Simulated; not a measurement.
# CH4SZn: one molecule under many settings

How do the results and run time of CH4SZn respond when the settings are drawn wide?

The runs use an electronic-structure code, Gaussian basis; the settings change from run to run.

## 1. The geometry

The geometry comes from an earlier relaxation with PBE0-D4 in a triple-zeta def2 set; it is a stationary point, not always the lowest conformer.

SMILES `C[S][ZnH]`, 7 atoms, charge 0, spin multiplicity 1.

Atoms are counted from 1 here; the program's logs count them from 0.

Bond lengths: C1–S2 1.825 Å, C1–H4 1.089 Å, C1–H5 1.089 Å, C1–H6 1.090 Å, S2–Zn3 2.170 Å, Zn3–H7 1.534 Å. Angles: S2–C1–H4 111.7°, S2–C1–H5 111.9°, S2–C1–H6 106.5°, H4–C1–H5 109.8°, H4–C1–H6 108.4°, H5–C1–H6 108.3°, C1–S2–Zn3 102.4°, S2–Zn3–H7 179.0°.

## 2. BHLYP/pcseg-2

This run has D3(BJ) with three-body dispersion, the search for lower states set to off.

File in.yaml:

```yaml
crystal:
  periodic: [false, false, false]
  atoms:
    - {symbol: C, position_ang: [-0.921556, 0.608545, -0.282966]}
    - {symbol: S, position_ang: [-0.187233, 0.030692, 1.284537]}
    - {symbol: Zn, position_ang: [1.570270, -1.046237, 0.607104]}
    - {symbol: H, position_ang: [-1.228316, -0.223217, -0.915662]}
    - {symbol: H, position_ang: [-0.243714, 1.260558, -0.832176]}
    - {symbol: H, position_ang: [-1.808565, 1.182741, -0.015752]}
    - {symbol: H, position_ang: [2.819114, -1.813083, 0.154916]}
basis:
  gaussian: {orbitals: pcseg-2}
hamiltonian: {xc: {name: BHLYP}, dispersion: d3bjatm}
scf: {lower_state_search: off}
output: {forces: true}
```

Launch:

```console
$ dft run in.yaml --threads 4 --pin off --events-out ev --progress --plain --max-ram 10444MiB
```

Standard output:

```text
Functional definition: BHLYP
  name "BHLYP"
  cite "Becke, J. Chem. Phys. 98, 1372 (1993) doi:10.1063/1.464304"
  cite "Becke, Phys. Rev. A 38, 3098 (1988) doi:10.1103/PhysRevA.38.3098"
  cite "Lee, Yang & Parr, Phys. Rev. B 37, 785 (1988) doi:10.1103/PhysRevB.37.785"
  parameter a = 0.5
  exchange = (1 - a)*b88_x + a*exact_x
  correlation = lyp_c
these checks for a lower state are left out or cut short: stability, starts, cluster_reference, orbital_swaps, neighbouring_geometries, increment
1259 factors; their error is unknown
mean field evaluation 1: about -60353.4597 eV, gradient 4.2e1 eV
mean field evaluation 2: about -60353.0869 eV, gradient 5.0e1 eV
mean field evaluation 4: about -60357.0742 eV, gradient 2.3e0 eV
mean field evaluation 8: about -60357.6966 eV, gradient 8.9e-2 eV
mean field evaluation 16: about -60357.6966 eV, gradient 1.3e-4 eV
mean field -60357.69663310 eV, -2218.1044393504 hartree, gradient 5.3e-6 eV, S^2 0.000000; 0 other end points of the search recorded, 0 dependent functions left out
the calculation of the forces begins
reference -60357.69680926 eV, -2218.1044458239 hartree; 28, 28 occupied and 148, 148 virtual orbitals, 1259 factors
Total energy: -60357.90342238 eV, -2218.1120387161 hartree
Atom 0 at    -0.921556     0.608545    -0.282966 Å, force    -0.198467     0.144624    -0.263452 eV/Å
Atom 1 at    -0.187233     0.030692     1.284537 Å, force    -0.046992     0.030530     0.032699 eV/Å
Atom 2 at     1.570270    -1.046237     0.607104 Å, force     0.088314    -0.057445    -0.018569 eV/Å
Atom 3 at    -1.228316    -0.223217    -0.915662 Å, force     0.101114     0.267484     0.189555 eV/Å
Atom 4 at    -0.243714     1.260558    -0.832176 Å, force    -0.215164    -0.209867     0.164142 eV/Å
Atom 5 at    -1.808565     1.182741    -0.015752 Å, force     0.284662    -0.184446    -0.105643 eV/Å
Atom 6 at     2.819114    -1.813083     0.154916 Å, force    -0.013467     0.009120     0.001269 eV/Å
Dipole moment:     0.052690    -0.011268    -0.322892 e Å
Checks for a lower state left out: stability, starts, cluster_reference, orbital_swaps, neighbouring_geometries, increment
```

It took 1.4 s on 4 threads of Arm Neoverse V2, shared host; peak memory 0.4 GiB.

Largest force 0.360 eV/Å, dipole 1.57 D.

## 3. PBE-QIDH/x2c-TZVPPall

This run has charge +1, multiplicity 2, atoms shaken by 0.03 Å.

File in.yaml:

```yaml
crystal:
  periodic: [false, false, false]
  atoms:
    - {symbol: C, position_ang: [-0.938220, 0.552591, -0.335705]}
    - {symbol: S, position_ang: [-0.197787, 0.011413, 1.313069]}
    - {symbol: Zn, position_ang: [1.597826, -1.096243, 0.611306]}
    - {symbol: H, position_ang: [-1.222139, -0.243481, -0.934177]}
    - {symbol: H, position_ang: [-0.293074, 1.264648, -0.847989]}
    - {symbol: H, position_ang: [-1.829060, 1.207740, -0.056396]}
    - {symbol: H, position_ang: [2.821192, -1.852244, 0.186289]}
basis:
  gaussian: {orbitals: x2c-TZVPPall}
total_charge: 1
magnetization: {spin_polarized: true, initial_magnetization: 1}
hamiltonian: {xc: {name: PBE-QIDH}}
output: {forces: true}
```

The command is unchanged.

Standard output:

```text
Functional definition: PBE-QIDH
  name "PBE-QIDH"
  cite "Brémond, Sancho-García, Pérez-Jiménez & Adamo, J. Chem. Phys. 141, 031101 (2014) doi:10.1063/1.4890314"
  cite "Perdew, Burke & Ernzerhof, Phys. Rev. Lett. 77, 3865 (1996) doi:10.1103/PhysRevLett.77.3865"
  parameter a = 3^(-1/3)
  parameter c = 1/3
  exchange = (1 - a)*pbe_x + a*exact_x
  correlation = (1 - c)*pbe_c + c*(mp2_os + mp2_ss)
1199 factors; integrals over basis functions are off by at most 1.0e-3 eV
mean field evaluation 1: about -60789.1315 eV, gradient 3.6e1 eV
mean field evaluation 2: about -60789.1343 eV, gradient 3.6e1 eV
mean field evaluation 4: about -60796.9667 eV, gradient 7.0e0 eV
mean field evaluation 8: about -60797.6398 eV, gradient 1.4e0 eV
mean field evaluation 16: about -60798.4757 eV, gradient 4.9e-2 eV
mean field evaluation 32: about -60796.9675 eV, gradient 7.5e0 eV
mean field -60798.47579468 eV, -2234.3027747674 hartree, gradient 5.2e-6 eV, S^2 0.760030; 4 other end points of the search recorded, 0 dependent functions left out
11 core orbitals not correlated: weight in the atoms' cores, before any rotation towards them, 1.000 or more for the frozen orbitals, at most 0.000 for the correlated occupied ones
reference -60798.47580728 eV, -2234.3027752305 hartree; 17, 16 occupied and 165, 166 virtual orbitals, 1199 factors
second order -35.05947700 eV of doubles, -0.00000000 eV of singles
the calculation of the forces begins
Total energy: -60810.16229961 eV, -2234.7322459024 hartree
Relativity: scalar
Atom 0 at    -0.938220     0.552591    -0.335705 Å, force    -0.799561     3.097917     2.680215 eV/Å
Atom 1 at    -0.197787     0.011413     1.313069 Å, force    -0.964815     0.698779    -1.460376 eV/Å
Atom 2 at     1.597826    -1.096243     0.611306 Å, force     0.654222    -0.445855    -0.139318 eV/Å
Atom 3 at    -1.222139    -0.243481    -0.934177 Å, force    -0.322945    -1.681829    -0.947582 eV/Å
Atom 4 at    -0.293074     1.264648    -0.847989 Å, force     0.542395    -0.452599     0.093691 eV/Å
Atom 5 at    -1.829060     1.207740    -0.056396 Å, force     1.057683    -1.329397    -0.238613 eV/Å
Atom 6 at     2.821192    -1.852244     0.186289 Å, force    -0.166980     0.112984     0.011983 eV/Å
Dipole moment:    -0.513976     0.351493    -0.154341 e Å
```

Wall time 16 s (4 threads of Arm Neoverse V2, shared host); peak memory 1 GiB.

Largest force 4.174 eV/Å, ⟨S²⟩ 0.760.

## 4. wB97X-V/def2-mTZVP

Set apart from the defaults: multiplicity 3, a point charge of 1.00 e beside it, the search for lower states set to light.

File in.yaml:

```yaml
crystal:
  periodic: [false, false, false]
  atoms:
    - {symbol: C, position_ang: [-0.921556, 0.608545, -0.282966]}
    - {symbol: S, position_ang: [-0.187233, 0.030692, 1.284537]}
    - {symbol: Zn, position_ang: [1.570270, -1.046237, 0.607104]}
    - {symbol: H, position_ang: [-1.228316, -0.223217, -0.915662]}
    - {symbol: H, position_ang: [-0.243714, 1.260558, -0.832176]}
    - {symbol: H, position_ang: [-1.808565, 1.182741, -0.015752]}
    - {symbol: H, position_ang: [2.819114, -1.813083, 0.154916]}
basis:
  gaussian: {orbitals: def2-mTZVP, point_charges: [{charge: 1.00, position_ang: [5.402, -0.791, -0.081]}]}
magnetization: {spin_polarized: true, initial_magnetization: 2}
hamiltonian: {xc: {name: wB97X-V}}
scf: {lower_state_search: light}
output: {forces: true}
```

Same command.

Standard output:

```text
Functional definition: wB97X-V
  name "wB97X-V"
  cite "Mardirossian & Head-Gordon, Phys. Chem. Chem. Phys. 16, 9904 (2014) doi:10.1039/C3CP54374A"
  cite "Becke, J. Chem. Phys. 107, 8554 (1997) doi:10.1063/1.475007"
  cite "Vydrov & Van Voorhis, J. Chem. Phys. 133, 244103 (2010) doi:10.1063/1.3521275"
  parameter omega = 0.3/bohr
  parameter cx = 0.167
  parameter cx1 = 0.603
  parameter cx2 = 1.194
  parameter css0 = 0.556
  parameter css1 = -0.257
  parameter cos0 = 1.219
  parameter cos1 = -1.850
  parameter b = 6.0
  parameter c = 0.01
  exchange = spin_sum(e_x_unif_sr(omega)*poly(b97_u_x, 1 - cx, cx1, cx2)) + cx*exact_x_sr(omega) + exact_x_lr(omega)
  correlation = spin_sum(e_c_pw_same_spin*poly(b97_u_same, css0, css1))
      + integral(e_c_pw_opposite_spin*poly(b97_u_opposite, cos0, cos1)) + vv10(b, c)
876 factors; integrals over basis functions are off by at most 1.1e-3 eV
214 factors; integrals over basis functions are off by at most 5.2e-6 eV
mean field evaluation 1: about -60344.5191 eV, gradient 2.5e1 eV
mean field evaluation 2: about -60344.9598 eV, gradient 3.1e1 eV
mean field evaluation 4: about -60346.8504 eV, gradient 1.7e0 eV
mean field evaluation 8: about -60347.0340 eV, gradient 4.0e-1 eV
mean field evaluation 16: about -60347.0983 eV, gradient 1.6e-1 eV
mean field evaluation 32: about -60347.1116 eV, gradient 6.2e-3 eV
mean field evaluation 64: about -60346.3364 eV, gradient 3.7e0 eV
mean field -60347.11163854 eV, -2217.7154479751 hartree, gradient 1.3e-5 eV, S^2 2.006967; 6 other end points of the search recorded, 0 dependent functions left out
the calculation of the forces begins
reference -60347.11163906 eV, -2217.7154479939 hartree; 29, 27 occupied and 57, 59 virtual orbitals, 876 factors
Total energy: -60347.11163906 eV, -2217.7154479939 hartree
Atom 0 at    -0.921556     0.608545    -0.282966 Å, force    -0.380639     0.177666     0.650645 eV/Å
Atom 1 at    -0.187233     0.030692     1.284537 Å, force    -3.542758     1.801295     1.245251 eV/Å
Atom 2 at     1.570270    -1.046237     0.607104 Å, force     1.339664    -0.046663    -1.981301 eV/Å
Atom 3 at    -1.228316    -0.223217    -0.915662 Å, force     0.261201    -0.251293    -0.016338 eV/Å
Atom 4 at    -0.243714     1.260558    -0.832176 Å, force     0.425995    -0.158179    -0.005964 eV/Å
Atom 5 at    -1.808565     1.182741    -0.015752 Å, force     0.018845    -0.024876     0.042187 eV/Å
Atom 6 at     2.819114    -1.813083     0.154916 Å, force     2.449443    -1.178602     0.059323 eV/Å
Dipole moment:    -1.326041     0.587526     0.156451 e Å
```

Wall time 12 s (4 threads of Arm Neoverse V2, shared host); peak memory 0.38 GiB.

Largest force 4.165 eV/Å, dipole 7.01 D, ⟨S²⟩ 2.007.

## 5. BHLYP/def2-SVPD

This run has charge -1, multiplicity 2.

Edit in.yaml of step 4 so:

```diff
@@ -11,6 +11,6 @@
 basis:
-  gaussian: {orbitals: def2-mTZVP, point_charges: [{charge: 1.00, position_ang: [5.402, -0.791, -0.081]}]}
-magnetization: {spin_polarized: true, initial_magnetization: 2}
-hamiltonian: {xc: {name: wB97X-V}}
-scf: {lower_state_search: light}
+  gaussian: {orbitals: def2-SVPD}
+total_charge: -1
+magnetization: {spin_polarized: true, initial_magnetization: 1}
+hamiltonian: {xc: {name: BHLYP}}
 output: {forces: true}
```

Same command.

Standard output:

```text
Functional definition: BHLYP
  name "BHLYP"
  cite "Becke, J. Chem. Phys. 98, 1372 (1993) doi:10.1063/1.464304"
  cite "Becke, Phys. Rev. A 38, 3098 (1988) doi:10.1103/PhysRevA.38.3098"
  cite "Lee, Yang & Parr, Phys. Rev. B 37, 785 (1988) doi:10.1103/PhysRevB.37.785"
  parameter a = 0.5
  exchange = (1 - a)*b88_x + a*exact_x
  correlation = lyp_c
1080 factors; integrals over basis functions are off by at most 1.1e-3 eV
mean field evaluation 1: about -60342.8402 eV, gradient 1.8e1 eV
mean field evaluation 2: about -60343.4201 eV, gradient 1.8e1 eV
mean field evaluation 4: about -60344.3524 eV, gradient 7.4e-1 eV
mean field evaluation 8: about -60344.5607 eV, gradient 2.8e-1 eV
mean field evaluation 16: about -60344.5692 eV, gradient 2.0e-2 eV
mean field evaluation 32: about -60344.5692 eV, gradient 1.1e-5 eV
mean field -60344.56919646 eV, -2217.6220149519 hartree, gradient 1.1e-5 eV, S^2 0.752874; 4 other end points of the search recorded, 0 dependent functions left out
the calculation of the forces begins
reference -60344.56936259 eV, -2217.6220210571 hartree; 29, 28 occupied and 84, 85 virtual orbitals, 1080 factors
Total energy: -60344.56936259 eV, -2217.6220210571 hartree
Atom 0 at    -0.921556     0.608545    -0.282966 Å, force    -0.335953     0.219604     0.028748 eV/Å
Atom 1 at    -0.187233     0.030692     1.284537 Å, force    -0.248780     0.135977     0.366060 eV/Å
Atom 2 at     1.570270    -1.046237     0.607104 Å, force     0.442379    -0.261287    -0.333173 eV/Å
Atom 3 at    -1.228316    -0.223217    -0.915662 Å, force     0.110152    -0.041841    -0.063513 eV/Å
Atom 4 at    -0.243714     1.260558    -0.832176 Å, force     0.089719    -0.085908    -0.058833 eV/Å
Atom 5 at    -1.808565     1.182741    -0.015752 Å, force    -0.257072     0.168720    -0.055796 eV/Å
Atom 6 at     2.819114    -1.813083     0.154916 Å, force     0.199553    -0.135264     0.116507 eV/Å
Dipole moment:    -0.380725     0.251999    -0.122721 e Å
```

Wall time 4.4 s (4 threads of Arm Neoverse V2, shared host); peak memory 0.37 GiB.

Largest force 0.612 eV/Å, ⟨S²⟩ 0.753.

## 6. SVWN5/def2-TZVPD

Set apart from the defaults: a grid of angular degree 23, a point charge of 1.00 e beside it.

Edit in.yaml of step 5 so:

```diff
@@ -11,6 +11,4 @@
 basis:
-  gaussian: {orbitals: def2-SVPD}
-total_charge: -1
-magnetization: {spin_polarized: true, initial_magnetization: 1}
-hamiltonian: {xc: {name: BHLYP}}
+  gaussian: {orbitals: def2-TZVPD, final_grid: {core_spheres: 8, valence_spheres: 7, degree: 23}, point_charges: [{charge: 1.00, position_ang: [7.711, 0.378, -0.970]}]}
+hamiltonian: {xc: {name: SVWN5}}
 output: {forces: true}
```

The command is unchanged.

Standard output:

```text
Functional definition: SVWN5
  name "SVWN5"
  cite "Dirac, Proc. Camb. Phil. Soc. 26, 376 (1930) doi:10.1017/S0305004100016108"
  cite "Slater, Phys. Rev. 81, 385 (1951) doi:10.1103/PhysRev.81.385"
  cite "Vosko, Wilk & Nusair, Can. J. Phys. 58, 1200 (1980) doi:10.1139/p80-159"
  exchange = slater_x
  correlation = vwn5_c
1135 factors; their error is unknown
mean field evaluation 1: about -60220.6922 eV, gradient 8.8e1 eV
mean field evaluation 2: about -60168.1217 eV, gradient 2.0e2 eV
mean field evaluation 4: about -60231.4180 eV, gradient 2.1e1 eV
mean field evaluation 8: about -60232.5772 eV, gradient 1.1e-1 eV
mean field evaluation 16: about -60232.5314 eV, gradient 2.9e-3 eV
mean field -60232.53141064 eV, -2213.5047022649 hartree, gradient 1.1e-5 eV, S^2 0.000000; 0 other end points of the search recorded, 0 dependent functions left out
the calculation of the forces begins
reference -60232.53145897 eV, -2213.5047040408 hartree; 28, 28 occupied and 142, 142 virtual orbitals, 1135 factors
Total energy: -60232.53145897 eV, -2213.5047040408 hartree
Atom 0 at    -0.921556     0.608545    -0.282966 Å, force     0.263373    -0.195470     0.297743 eV/Å
Atom 1 at    -0.187233     0.030692     1.284537 Å, force     0.409692    -0.196549    -0.291009 eV/Å
Atom 2 at     1.570270    -1.046237     0.607104 Å, force    -0.440048     0.177112     0.118279 eV/Å
Atom 3 at    -1.228316    -0.223217    -0.915662 Å, force    -0.097754    -0.234217    -0.155107 eV/Å
Atom 4 at    -0.243714     1.260558    -0.832176 Å, force     0.173636     0.195883    -0.139620 eV/Å
Atom 5 at    -1.808565     1.182741    -0.015752 Å, force    -0.244137     0.153270     0.123953 eV/Å
Atom 6 at     2.819114    -1.813083     0.154916 Å, force    -0.046425     0.115752     0.035778 eV/Å
Dipole moment:    -0.211228     0.043011    -0.262990 e Å
```

Wall time 0.65 s (4 threads of Arm Neoverse V2, shared host); peak memory 0.37 GiB.

Largest force 0.540 eV/Å, dipole 1.63 D.

(Part 1 of 2 ends here.)
